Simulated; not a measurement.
# Cu3Pt (111): surface energy and levels, part 2 of 3

The task, for Cu3Pt: compute energy, relaxation and work function or band edges of the (111) face.

DFT PBE, scalar-relativistic, plane waves, PAW. Earlier steps stand in the parts before.

## (4) The slab as cut, atoms at the bulk's places

A dipole layer in the vacuum cancels the field that periodic copies would set up if the slab's two faces differ.

input.yaml

```yaml
crystal:
  lattice:
    - [5.2708773131, 0.0, 0.0]
    - [-2.6354386566, 4.5647136534, 0.0]
    - [0.0, 0.0, 19.3036533047]
  atoms:
    - { symbol: Cu, position: [0.1666666667, 0.8333333333, 0.3885274917] }
    - { symbol: Cu, position: [0.1666666667, 0.3333333333, 0.3885274917] }
    - { symbol: Cu, position: [0.6666666667, 0.8333333333, 0.3885274917] }
    - { symbol: Pt, position: [0.6666666667, 0.3333333333, 0.3885274917] }
    - { symbol: Cu, position: [0.8333333333, 0.1666666667, 0.5] }
    - { symbol: Cu, position: [0.8333333333, 0.6666666667, 0.5] }
    - { symbol: Cu, position: [0.3333333333, 0.1666666667, 0.5] }
    - { symbol: Pt, position: [0.3333333333, 0.6666666667, 0.5] }
    - { symbol: Cu, position: [0.5, 0.5, 0.6114725083] }
    - { symbol: Cu, position: [0.5, 0.0, 0.6114725083] }
    - { symbol: Cu, position: [0.0, 0.5, 0.6114725083] }
    - { symbol: Pt, position: [0.0, 0.0, 0.6114725083] }
basis:
  ecutwfc: 420
kpoints:
  mp_grid: { grid: [9, 9, 1] }
hamiltonian:
  xc: pbe
scf:
  occupations: { method: gaussian, width: 0.1 }
output:
  forces: true
  stress: true
  eigenvalues: true
efield:
  axis: 3
  dipole_correction: true
```

On the command line:

```
dft run input.yaml --threads 2 --pin off --max-ram 5120MiB --backend cpu --events-out ev --progress --plain --runs-dir out
```

Log:

```text
Warning: RAYON_NUM_THREADS=2 ignored (pool sized by the plan → 2); use --threads N
Engine: dft, x86_64-unknown-linux-gnu
Pseudopotentials: kind: paw
Pseudopotential: Cu, paw, valence charge 19, recommended cutoff 420 eV (normal), Cu.paw
Pseudopotential: Pt, paw, valence charge 18, recommended cutoff 420 eV (normal), Pt.paw
Functional definition: PBE
  parameter kappa = 0.804
  parameter beta = 0.06672455060314922
  exchange = pbe_x(kappa = kappa, mu = beta*pi^2/3)
  correlation = pbe_c(beta = beta)
Crystal: 12 atoms, lattice volume = 464.447 Å³
Basis set: ecut = 420 eV, 9083 PW (Γ), exchange–correlation on 72×72×270 points (8 copies of the dense FFT grid, shifted against one another)
Bands: 135, of which v1, the nominal top of the filled ones, is band 113 counted from 1 (112 counted from 0)
Symmetry: 6 space group operations
k-points: 12 of 81 (time reversal used)
Non-local potential: Cu, projectors of the file, l = 0: 3, l = 1: 2, l = 2: 3, l = 3: 1
Non-local potential: Pt, projectors of the file, l = 0: 3, l = 1: 2, l = 2: 2, l = 3: 1
PAW form: soft (Blöchl's): semilocal exchange-correlation on the pseudo side does not see the compensation charge
PAW one-centre angular grid: Cu, 590 points (default); XC on 64 Gauss nodes
PAW one-centre angular grid: Pt, 590 points (default); XC on 64 Gauss nodes
Initial density: superposition of atomic densities (neutral atoms: chi_scale 0, normalization atom), corrected by the library's trained network
Initial wavefunctions: pseudopotential atomic-orbital guess
Functional: x = pbe(κ = 0.804, μ = 0.2195149727645171), c = pbe(β = 0.06672455060314922)
SCF iter   1: F=—  HF=-97192.937901 eV  |F-HF|=—  |Δ(HF+E_count)|=         —  Δρ=2.95e-3  dr2=3.07e-2  ethr=1.77e-3  p=0.000 e·Å  D=1.54e-13 V/Å  ΔV_dip=-0.00 eV  dr2_dipole=1.33e-7  V_vac-E_F(+/−)=5.01/5.01 eV  ⟨swp⟩=6.8  Hψ=6454  notcnv=0  defer=73
efield: sawtooth ramp at fractional position 0.9500 (placed from the atoms, in the widest stretch of the axis that holds none; the zero of the levels goes with the place), width 0.1000; the density the first Hamiltonian is built on has a dipole p = 0.000 e·Å; the dipole correction subtracts the counter field D = 1.54e-13 V/Å, which shifts the + side's vacuum level by -0.00 eV against the − side's; the planar-averaged density in the ramp window peaks in size at 4.1e-5 e/Å³
preconditioner: auto → LDOS  [metal: Δε(μ)=0.051 eV  Ē_g=7.563 eV  σ=0.100 eV  W_gap=0.28  n_scr=110 (ndim 8)  ℏωp=19.6 eV  f_vac=0.608  D(μ)=8.73/eV (n_scr^D=52)  β→1.0]
SCF iter   2: F=—  HF=-97192.978829 eV  |F-HF|=—  |Δ(HF+E_count)|=   4.09e-2  Δρ=4.21e-3  dr2=6.61e-2  ethr=1.37e-5  p=0.000 e·Å  D=1.55e-5 V/Å  ΔV_dip=-0.00 eV  dr2_dipole=1.28e-7  V_vac-E_F(+/−)=5.04/5.04 eV  ⟨swp⟩=3.0  Hψ=3956  notcnv=0  defer=151
SCF iter   3: F=—  HF=-97192.967759 eV  |F-HF|=—  |Δ(HF+E_count)|=   1.11e-2  Δρ=2.83e-3  dr2=2.13e-2  ethr=1.37e-5  p=0.000 e·Å  D=6.76e-6 V/Å  ΔV_dip=-0.00 eV  dr2_dipole=2.92e-8  V_vac-E_F(+/−)=5.04/5.04 eV  ⟨swp⟩=2.0  Hψ=2876  notcnv=0  defer=151
SCF iter   4: F=—  HF=-97192.963081 eV  |F-HF|=—  |Δ(HF+E_count)|=   4.68e-3  Δρ=4.20e-4  dr2=6.14e-4  ethr=9.45e-6  p=0.000 e·Å  D=4.06e-6 V/Å  ΔV_dip=-0.00 eV  dr2_dipole=1.07e-8  V_vac-E_F(+/−)=5.03/5.03 eV  ⟨swp⟩=2.0  Hψ=2165  notcnv=0  defer=151
SCF iter   5: F=—  HF=-97192.963114 eV  |F-HF|=—  |Δ(HF+E_count)|=   3.24e-5  Δρ=3.25e-4  dr2=3.33e-4  ethr=2.73e-7  p=0.000 e·Å  D=1.82e-6 V/Å  ΔV_dip=-0.00 eV  dr2_dipole=2.01e-9  V_vac-E_F(+/−)=5.03/5.03 eV  ⟨swp⟩=2.9  Hψ=2902  notcnv=0  defer=151
SCF iter   6: F=—  HF=-97192.963091 eV  |F-HF|=—  |Δ(HF+E_count)|=   2.27e-5  Δρ=1.02e-4  dr2=3.33e-5  ethr=1.48e-7  p=0.000 e·Å  D=1.13e-6 V/Å  ΔV_dip=-0.00 eV  dr2_dipole=9.26e-10  V_vac-E_F(+/−)=5.03/5.03 eV  ⟨swp⟩=2.0  Hψ=2191  notcnv=0  defer=151
SCF iter   7: F=—  HF=-97192.963499 eV  |F-HF|=—  |Δ(HF+E_count)|=   4.08e-4  Δρ=1.53e-5  dr2=1.06e-6  ethr=1.48e-8  p=0.000 e·Å  D=5.28e-7 V/Å  ΔV_dip=-0.00 eV  dr2_dipole=2.22e-10  V_vac-E_F(+/−)=5.03/5.03 eV  ⟨swp⟩=2.2  Hψ=2204  notcnv=0  defer=151
SCF iter   8: F=—  HF=-97192.963503 eV  |F-HF|=—  |Δ(HF+E_count)|=   3.98e-6  Δρ=7.59e-6  dr2=2.77e-7  ethr=4.69e-10  p=0.000 e·Å  D=2.95e-7 V/Å  ΔV_dip=-0.00 eV  dr2_dipole=6.70e-11  V_vac-E_F(+/−)=5.03/5.03 eV  ⟨swp⟩=2.2  Hψ=2232  notcnv=0  defer=151
SCF iter   9: F=-97192.963503 eV  HF=-97192.963503 eV  |F-HF|=7.86e-9  |Δ(HF+E_count)|=   5.00e-7  Δρ=5.05e-6  dr2=9.48e-8  ethr=4.44e-11  p=0.000 e·Å  D=6.76e-8 V/Å  ΔV_dip=-0.00 eV  dr2_dipole=3.90e-12  V_vac-E_F(+/−)=5.03/5.03 eV  ⟨swp⟩=15.7  Hψ=8513  notcnv=0
SCF 1 converged in 9 iterations: F = -97192.963503 eV  dr2 = 9.48e-8
SCF converged after 9 iterations
Free energy (F): -97192.963503 eV
Harris-Foulkes:  -97192.963503 eV  (|F-HF|=7.86e-9)
Internal energy: -97192.919223 eV  (E = F + TS)
E sigma→0 (E₀):  -97192.941363 eV
Entropy (-TS):   -0.044280 eV (-3.690 meV/atom)
Fermi energy:    2.652778 eV
Dipole field:    D = -0.000002 V/Å  (p = -0.000004 e·Å, saw-weighted, corrected)
Work function:   Φ+ = 5.0281 eV   Φ− = 5.0280 eV
Levels:          The Fermi level and band energies are counted from a zero that moves with the ramp; work functions are not
--- Per-component energies (eV) ---
  E_band       = -6996.003574
  E_kinetic    = 4606.521773
  E_local      = -325025.889271  (includes V_loc(G=0)·N_el)
  E_nonlocal   = 4136.748432
  E_hartree    = 158099.096932
  E_xc         = -1580.211848
  E_vxc        = -1933.052972  (∫ρ·V_xc dr)
  E_paw        = -43352.969391  (= ΣΔE_a)
  E_vpaw       = -4978.534988  (= ΣTr[D̂ρ^β])
  E_aug_tail   = 0.002853  (compensation charges beyond the density's cutoff)
  E_efield     = 0.000000  (sawtooth field / dipole correction)
  E_vefield    = 0.000000  (∫n·V_field dr)
  E_ewald      = 105923.781298
  E_smearing   = -0.044280  (= −TS)
  E_closure    = 0.000000  (closes the sum)
  Σ components = -97192.963503   (vs F -97192.963503, Δ=0.00e0)
--- Forces (eV/Å), atoms counted from 1 ---
  atom   1  Cu    -0.13961283     0.08060550     0.03992817
  atom   2  Cu     0.00000000    -0.16121101     0.03992817
  atom   3  Cu     0.13961283     0.08060550     0.03992817
  atom   4  Pt     0.00000000    -0.00000000     0.31206099
  atom   5  Cu    -0.00000019     0.00000011    -0.00000004
  atom   6  Cu     0.00000000    -0.00000022    -0.00000004
  atom   7  Cu     0.00000019     0.00000011    -0.00000004
  atom   8  Pt     0.00000000    -0.00000000     0.00000043
  atom   9  Cu     0.13961289    -0.08060554    -0.03992884
  atom  10  Cu    -0.00000000     0.16121108    -0.03992884
  atom  11  Cu    -0.13961289    -0.08060554    -0.03992884
  atom  12  Pt    -0.00000000     0.00000000    -0.31206024
  max |Σ_I F_I| component: 9.54e-7 eV/Å
--- Stress (GPa, compression-positive) ---
       -2.329085       0.000000       0.000000
        0.000000      -2.329085       0.000000
        0.000000       0.000000      -0.641302
  P = ⅓ Tr σ = -1.7665 GPa (-17.665 kbar)
--- Band table (eV; the first three rows and the last of 12) ---
  k-point 0: bands = ["-109.3767", "-109.3722", "-109.3722", "-109.2542", "-109.2542", "-109.2498", "-109.2498", "-109.2498", "-109.2498", "-95.0526", "-94.8395", "-94.8395", "-66.7975", "-66.7777", "-66.7777", "-66.7576", "-66.7576", "-66.7517", "-66.7368", "-66.7187", "-66.7187", "-66.6897", "-66.6891", "-66.6786", "-66.6786", "-66.6770", "-66.6770", "-66.6546", "-66.6541", "-66.6392", "-66.6392", "-66.6391", "-66.6391", "-66.5721", "-66.5704", "-66.5671", "-66.5671", "-66.5661", "-66.5661", "-49.3225", "-49.2914", "-49.2914", "-49.1197", "-49.1197", "-49.1196", "-49.1196", "-48.9922", "-48.9916", "-5.6564", "-3.8135", "-2.6145", "-2.2878", "-2.2878", "-2.1481", "-2.1481", "-1.6500", "-1.6346", "-1.6346", "-1.4414", "-1.4414", "-1.4013", "-1.2191", "-0.9493", "-0.6858", "-0.6858", "-0.2741", "-0.1363", "-0.1363", "-0.0035", "0.0151", "0.0767", "0.2016", "0.2016", "0.3008", "0.3008", "0.3566", "0.3566", "0.3952", "0.3952", "0.4000", "0.4948", "0.5784", "0.5784", "0.9490", "1.0220", "1.0220", "1.0246", "1.0246", "1.0447", "1.0447", "1.1634", "1.3512", "1.3929", "1.3929", "1.4727", "1.5576", "1.5704", "1.5704", "1.5746", "1.5782", "1.8092", "1.8092", "1.9916", "1.9916", "2.0946", "2.0946", "2.1429", "2.1429", "2.2002", "2.4087", "2.4087", "2.9929", "3.3016", "3.4764", "3.4764", "4.6420", "4.7397", "4.7397", "4.9203", "4.9203", "4.9428", "7.1327", "7.4353", "7.7652", "8.3246", "8.3246", "8.3773", "8.5155", "8.7413", "8.7413", "9.2401", "9.6742", "9.6742", "10.3454", "10.7724"]
  k-point 1: bands = ["-109.3766", "-109.3724", "-109.3722", "-109.2541", "-109.2541", "-109.2499", "-109.2499", "-109.2498", "-109.2498", "-95.0526", "-94.8396", "-94.8395", "-66.7967", "-66.7780", "-66.7775", "-66.7575", "-66.7571", "-66.7511", "-66.7373", "-66.7199", "-66.7189", "-66.6885", "-66.6879", "-66.6783", "-66.6778", "-66.6768", "-66.6763", "-66.6551", "-66.6546", "-66.6406", "-66.6405", "-66.6395", "-66.6394", "-66.5719", "-66.5703", "-66.5672", "-66.5671", "-66.5662", "-66.5661", "-49.3225", "-49.2915", "-49.2915", "-49.1198", "-49.1198", "-49.1197", "-49.1196", "-48.9922", "-48.9916", "-5.5568", "-3.7209", "-2.5356", "-2.3031", "-2.2310", "-2.1149", "-2.1032", "-1.7883", "-1.5715", "-1.4987", "-1.4101", "-1.4088", "-1.3725", "-1.1897", "-0.9151", "-0.6891", "-0.6673", "-0.2842", "-0.1177", "-0.1066", "-0.0355", "0.0138", "0.0767", "0.1827", "0.2342", "0.2632", "0.3172", "0.3280", "0.3313", "0.3791", "0.3903", "0.4317", "0.4790", "0.5490", "0.5639", "0.9189", "0.9518", "0.9892", "1.0033", "1.0169", "1.0203", "1.0395", "1.0822", "1.3020", "1.3328", "1.3640", "1.3717", "1.4042", "1.4899", "1.5194", "1.5882", "1.6364", "1.8120", "1.8162", "1.8488", "1.9362", "1.9583", "1.9946", "2.0938", "2.1179", "2.1863", "2.3136", "2.3182", "2.8271", "3.3302", "3.3533", "3.5826", "3.8175", "4.4554", "4.5140", "5.3897", "5.5062", "5.6372", "7.2825", "7.7151", "7.8588", "8.1842", "8.4238", "8.4352", "8.5938", "8.7365", "8.8619", "9.6785", "9.9297", "10.0538", "10.4339", "10.8453"]
  k-point 2: bands = ["-109.3762", "-109.3727", "-109.3722", "-109.2538", "-109.2537", "-109.2503", "-109.2502", "-109.2498", "-109.2498", "-95.0526", "-94.8396", "-94.8395", "-66.7945", "-66.7787", "-66.7769", "-66.7573", "-66.7555", "-66.7493", "-66.7389", "-66.7232", "-66.7195", "-66.6855", "-66.6849", "-66.6771", "-66.6759", "-66.6755", "-66.6742", "-66.6566", "-66.6563", "-66.6446", "-66.6446", "-66.6402", "-66.6401", "-66.5714", "-66.5701", "-66.5675", "-66.5670", "-66.5666", "-66.5662", "-49.3225", "-49.2918", "-49.2916", "-49.1201", "-49.1200", "-49.1199", "-49.1197", "-48.9922", "-48.9917", "-5.2637", "-3.4552", "-2.4379", "-2.3163", "-2.0704", "-2.0296", "-1.9800", "-1.8917", "-1.4035", "-1.3658", "-1.3265", "-1.3115", "-1.2741", "-1.0951", "-0.8108", "-0.7020", "-0.6192", "-0.3368", "-0.1352", "-0.0856", "-0.0286", "0.0419", "0.0575", "0.0864", "0.1472", "0.2138", "0.2927", "0.3323", "0.3572", "0.3920", "0.4036", "0.4161", "0.4829", "0.5002", "0.5385", "0.8006", "0.8085", "0.8521", "0.8659", "0.9320", "0.9591", "0.9937", "1.0433", "1.0986", "1.1379", "1.1566", "1.2749", "1.3184", "1.3279", "1.3640", "1.4736", "1.4923", "1.5837", "1.7629", "1.7759", "1.7793", "1.8416", "1.8468", "1.8797", "1.9298", "1.9683", "2.1125", "2.3092", "2.4275", "2.7890", "3.1529", "3.8704", "4.0779", "4.3916", "4.5580", "5.4391", "6.1302", "6.2218", "7.5484", "8.0047", "8.1337", "8.5089", "8.6127", "8.7690", "8.8374", "9.1665", "9.3556", "10.0757", "10.4139", "10.6420", "10.6876", "11.0483"]
  k-point 11: bands = ["-109.3744", "-109.3744", "-109.3723", "-109.2520", "-109.2520", "-109.2520", "-109.2520", "-109.2498", "-109.2498", "-95.0526", "-94.8396", "-94.8396", "-66.7849", "-66.7849", "-66.7754", "-66.7557", "-66.7487", "-66.7487", "-66.7363", "-66.7363", "-66.7226", "-66.6726", "-66.6726", "-66.6725", "-66.6720", "-66.6720", "-66.6716", "-66.6585", "-66.6583", "-66.6583", "-66.6583", "-66.6444", "-66.6444", "-66.5692", "-66.5690", "-66.5688", "-66.5688", "-66.5665", "-66.5665", "-49.3226", "-49.2921", "-49.2921", "-49.1204", "-49.1203", "-49.1203", "-49.1202", "-48.9919", "-48.9919", "-3.4783", "-3.2182", "-3.2182", "-2.0895", "-2.0895", "-1.6627", "-1.4342", "-1.1377", "-1.1377", "-1.0282", "-1.0282", "-0.9814", "-0.8873", "-0.8873", "-0.5898", "-0.5898", "-0.4484", "-0.3935", "-0.3554", "-0.3554", "-0.3214", "-0.2541", "-0.1245", "-0.1203", "-0.1203", "-0.0026", "-0.0026", "0.0244", "0.0244", "0.1216", "0.2856", "0.2856", "0.3221", "0.3284", "0.4928", "0.4928", "0.5199", "0.5255", "0.5255", "0.5328", "0.7789", "0.8188", "0.8188", "0.9567", "0.9567", "1.0742", "1.0742", "1.0887", "1.1521", "1.1940", "1.1940", "1.3195", "1.3195", "1.4108", "1.5654", "1.5654", "1.6305", "1.6938", "1.6938", "1.7267", "1.8833", "1.8917", "1.8917", "1.9715", "2.1866", "2.1866", "4.0701", "4.0701", "4.3688", "6.9813", "7.0403", "7.0403", "7.3713", "7.3713", "7.6008", "8.3362", "9.3290", "9.3290", "9.4201", "9.4201", "9.4359", "10.2313", "10.2359", "10.2359", "10.6036", "10.6036", "10.6443"]
```

It took 56 s on 2 threads of Intel Xeon at 2.70GHz, shared host; peak memory 1.3 GiB.

Read from this run: work function 5.03 eV.

Plane-averaged electrostatic potential energy of an electron across the slab, counted from the Fermi level:

z (Å), V (eV) and a bar:
```
     1.72       5.03 ##############################
     2.00       5.03 ##############################
     2.29       5.03 ##############################
     2.57       5.03 ##############################
     3.15       5.03 ##############################
     3.43       5.03 ##############################
     3.72       5.03 ##############################
     4.00       5.02 ##############################
     4.29       5.02 ##############################
     4.58       5.01 ##############################
     4.86       4.99 ##############################
     5.43       4.83 ##############################
     5.72       4.61 #############################
     6.01       4.12 #############################
     6.29       3.06 ###########################
     6.58       0.61 ########################
     6.86      -5.96 ################
     7.15     -14.17 #####
     7.72     -16.69 ##
     8.01      -9.92 ###########
     8.29      -2.18 #####################
     8.58       0.36 ########################
     8.87      -2.45 ####################
     9.15     -10.29 ##########
     9.44     -16.91 ##
    10.01     -14.14 #####
    10.30      -6.05 ################
    10.58      -0.30 #######################
    10.87      -0.17 #######################
    11.15      -5.70 ################
    11.44     -13.83 ######
    11.73     -18.20 
    12.30     -10.31 ##########
    12.58      -2.08 #####################
    12.87       2.13 ##########################
    13.16       3.70 ############################
    13.44       4.41 #############################
    13.73       4.74 ##############################
    14.01       4.90 ##############################
    14.58       5.00 ##############################
    14.87       5.01 ##############################
    15.16       5.02 ##############################
    15.44       5.03 ##############################
    15.73       5.03 ##############################
    16.01       5.03 ##############################
    16.30       5.03 ##############################
    16.87       5.03 ##############################
    17.16       5.03 ##############################
    17.44       5.03 ##############################
    17.73       5.03 ##############################
```

(Part 2 of 3 ends here.)
